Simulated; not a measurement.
# CaIrN2 (R-3m): test of the smearing width, by script

Aim: a test of the smearing width, for CaIrN2 (R-3m), run from a script.

All numbers are computed with the Python package of the program. Level of theory: DFT PBE, plane waves, PAW.

## Step 1: The structure

The structure is trigonal, space group R-3m (No. 166). Conventional cell: a = 3.298 Å, b = 3.298 Å, c = 15.028 Å, α = 90.00°, β = 90.00°, γ = 120.00°. Ca (site symmetry -3m) is surrounded by 6 N at 2.45 Å. Around Ir (site symmetry -3m) lie 6 N at 2.13 Å. Around N (site symmetry 3m) lie 3 Ir at 2.13 Å and 3 Ca at 2.45 Å.

The script holds or builds the structure itself.

## Step 2: The script

File smear_cairn2.py:

```python
"""Smearing width test for CaIrN2."""

import dft
import matplotlib.pyplot as plt
import numpy as np


def main() -> None:
    vectors = np.array([
        [1.64885, 0.951964, 5.0094],
        [-1.64885, 0.951964, 5.0094],
        [0.0, -1.903928, 5.0094],
    ])
    structure = (
        dft.Lattice.of(vectors)
        .atom("Ca", (0.0, 0.0, 0.0))
        .atom("Ir", (0.5, 0.5, 0.5))
        .atom("N", (0.769119, 0.769119, 0.769119))
        .atom("N", (0.230881, 0.230881, 0.230881))
    )

    setup = (
        structure.calculation()
        .pseudopotentials("paw")
        .kpoints(9, 9, 9)
        .functional("PBE")
        .forces()
        .stress()
    )

    rows = []
    for value in [0.25, 0.15, 0.1, 0.05, 0.025]:
        rep = setup.occupations("methfessel_paxton", width=value).run().report
        rows.append((value, rep["free_energy_ev"] / len(rep["lattice"]["sites"]), rep["n_iterations"], sum(rep["stress_gpa"][i][i] for i in range(3)) / 3, max(abs(f) for row in rep["forces_ev_ang"] for f in row), rep["n_kpoints"]))

    print("  width (eV)   F/atom (eV)    iterations       P (GPa)  max component (eV/A)      k-points")
    for row in rows:
        print(f"{str(row[0]):>12s}  {row[1]:12.5f}  {row[2]:12d}  {row[3]:12.3f}  {row[4]:20.4f}  {row[5]:12d}")

    # differences from the last row
    for row in rows[:-1]:
        shift = 1000 * (row[1] - rows[-1][1])
        print(f"{row[0]}: {shift:+.2f} meV/atom" + ("  (within 1 meV)" if abs(shift) < 1 else ""))
    plt.figure(figsize=(4.5, 3))
    plt.plot([str(row[0]) for row in rows], [1000 * (row[1] - rows[-1][1]) for row in rows], "o-")
    plt.xlabel("width (eV)")
    plt.ylabel("F - F(last) (meV/atom)")
    plt.tight_layout()
    plt.savefig("smear.png", dpi=100)


if __name__ == "__main__":
    main()
```

## Step 3: The run

On the command line:

```sh
python smear_cairn2.py
```

The log of the run:

```text
DeckWarning: basis.ecutwfc = 420 eV, auto-derived from the records' recommended cutoffs: set by Ca (normal level)
  width (eV)   F/atom (eV)    iterations       P (GPa)  max component (eV/A)      k-points
        0.25   -3630.25062             7        -1.580                0.0529            85
        0.15   -3630.25048             7        -1.595                0.0761            85
         0.1   -3630.25055             7        -1.587                0.0813            85
        0.05   -3630.25052             7        -1.581                0.0770            85
       0.025   -3630.25050             7        -1.587                0.0743            85
0.25: -0.12 meV/atom  (within 1 meV)
0.15: +0.02 meV/atom  (within 1 meV)
0.1: -0.05 meV/atom  (within 1 meV)
0.05: -0.02 meV/atom  (within 1 meV)
```

(Warnings from the package without file and line.)

Wall time 23 s (1 thread of Arm Neoverse V2, shared host); peak memory 0.46 GiB.

## Step 4: The runs side by side

One row for each of the 5 runs:

```
run  width (eV)  energy from run 5 (meV/atom)  the same at zero width (meV/atom)  pressure (GPa)  SCF cycles  CPU time (s)
  1        0.25                         -0.12                               0.27           -1.58           7           3.7
  2        0.15                          0.02                              -0.05           -1.60           7           3.4
  3         0.1                         -0.05                              -0.07           -1.59           7           3.4
  4        0.05                         -0.02                              -0.01           -1.58           7           3.4
  5       0.025                          0.00                               0.00           -1.59           7           3.4
```

Energies are free energies F = E - TS of the smeared occupations. 

## Step 5: What came out

| quantity | value |
| --- | --- |
| runs compared | 5 |
| last run but one, from the last | -0.02 meV/atom |
| within 5 meV/atom of the last run from | 0.25 |

From width 0.25 eV on, the energy stays within 1 meV/atom of the last run. The last run is only the end of the list, not the zero-width limit. F spreads over 0.1 meV/atom, the estimate for zero width over 0.3. Reading the output:
- The run is spin-unpolarised.
- The narrowest width needs the finest mesh, so the last row is no converged reference.
- Pressure is positive in compression.
- Spin-orbit coupling, which matters for elements this heavy, is left out.
- The structure comes from a database of computed cells and needn't be a stable or known phase.
